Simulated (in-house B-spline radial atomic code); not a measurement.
# Si²⁺: ionisation energy by several methods

Wanted: one ionisation energy, Si²⁺ to configuration [Ne] 3s1, up the ladder of functionals.

The numbers are computed with in-house B-spline radial atomic code version 1 (scalar-relativistic (X2C), several functionals, spin-polarised; spherical all-electron atom at the radial basis limit), except any that are marked as measured or tabulated.

### Step 1. What is computed

| Item | Value |
| --- | --- |
| element | silicon (Z = 14) |
| charge | +2 |
| electrons | 12 |
| configuration | [Ne] 3s2 |
| nucleus | Fermi, rms radius 3.122 fm |

Outer shells as boxes (Hund's rule):

[Ne] 3s2
```
[Ne] core
3s [↑↓]
```

Where spins are not typed, each open shell is filled with up spins first.

### Step 2. PW91

Input settings:

```ini
Z = 14
electrons = 12.0
configuration = [Ne] 3s2
hamiltonian = x2c
method = pw91,pw91
spin_polarised = True
nucleus = fermi
rms_radius = 3.1224
mass_number = 28
atomic_mass = 27.97692653442
speed_of_light = 137.035999084
```

### Step 3. LC-ωPBE

The settings differ from step 2 so:

```diff
@@ -4,3 +4,3 @@
 hamiltonian = x2c
-method = pw91,pw91
+method = lc_wpbe
 spin_polarised = True
```

### Step 4. revTPSS

The settings differ from step 3 so:

```diff
@@ -4,3 +4,3 @@
 hamiltonian = x2c
-method = lc_wpbe
+method = revtpss,revtpss
 spin_polarised = True
```

### Step 5. SCAN

The settings differ from step 4 so:

```diff
@@ -4,3 +4,3 @@
 hamiltonian = x2c
-method = revtpss,revtpss
+method = scan,scan
 spin_polarised = True
```

### Step 6. PBE

The settings differ from step 5 so:

```diff
@@ -4,3 +4,3 @@
 hamiltonian = x2c
-method = scan,scan
+method = pbe,pbe
 spin_polarised = True
```

### Step 7. RPBE

The settings differ from step 6 so:

```diff
@@ -4,3 +4,3 @@
 hamiltonian = x2c
-method = pbe,pbe
+method = rpbe,pbe
 spin_polarised = True
```

### Step 8. AM05

The settings differ from step 7 so:

```diff
@@ -4,3 +4,3 @@
 hamiltonian = x2c
-method = rpbe,pbe
+method = am05
 spin_polarised = True
```

### Step 9. BHandHLYP

The settings differ from step 8 so:

```diff
@@ -4,3 +4,3 @@
 hamiltonian = x2c
-method = am05
+method = bhandhlyp
 spin_polarised = True
```

### Step 10. B3LYP

The settings differ from step 9 so:

```diff
@@ -4,3 +4,3 @@
 hamiltonian = x2c
-method = bhandhlyp
+method = b3lyp
 spin_polarised = True
```

### Step 11. M06-2X

The settings differ from step 10 so:

```diff
@@ -4,3 +4,3 @@
 hamiltonian = x2c
-method = b3lyp
+method = m062x
 spin_polarised = True
```

Q: The tabulated ionisation energy is 33.493 ± 9e-05 eV (measured; NIST Atomic Spectra Database). What does each method give, and which comes nearest?

The runs gave:

| method | rung | total energy (hartree) | ΔSCF (eV) | −ε highest (eV) | ΔSCF less tabulated (eV) |
| --- | --- | --- | --- | --- | --- |
| PW91 | GGA | -289.0710 | 33.517 | 28.605 (3s up) | +0.024 |
| PBE | GGA | -288.9426 | 33.449 | 28.533 (3s up) | -0.044 |
| RPBE | GGA | -289.0689 | 33.408 | 28.466 (3s up) | -0.085 |
| AM05 | GGA | -288.0401 | 33.201 | 28.440 (3s up) | -0.292 |
| revTPSS | meta-GGA | -288.9851 | 33.211 | 28.649 (3s up) | -0.282 |
| SCAN | meta-GGA | -289.0914 | 32.984 | 28.739 (3s up) | -0.509 |
| BHandHLYP | global hybrid | -289.1044 | 33.349 | 30.771 (3s up) | -0.144 |
| B3LYP | global hybrid | -289.1133 | 33.607 | 29.560 (3s up) | +0.114 |
| M06-2X | global hybrid | -289.0937 | 33.719 | 30.994 (3s up) | +0.226 |
| LC-ωPBE | range-separated hybrid | -288.9797 | 33.308 | 32.601 (3s up) | -0.185 |

**Reading.** The tabulated ionisation energy is 33.493 ± 9e-05 eV (measured; NIST Atomic Spectra Database). PW91 comes nearest (+0.024 eV) and SCAN is farthest (-0.509 eV, 1.5 %). Mean absolute error by rung (exchange-only levels left out): GGA 0.11 eV, meta-GGA 0.40 eV, global hybrid 0.16 eV, range-separated hybrid 0.19 eV. Relativistic terms that these runs lack can be as large as the gaps between close methods, so the nearest may be so by luck. PBE is off by -0.044 eV. For the semilocal functionals minus the highest level recovers only 85 to 87 % of their own ΔSCF value, a mark of self-interaction.

**Sources of the measured values.**

NIST Atomic Spectra Database reports: ionisation energy of Si²⁺ 33.493 eV.

Time and hardware: 10 timed runs behind this took 0.2 to 0.5 s of wall time each (median 0.26 s), on one thread (processor not recorded).
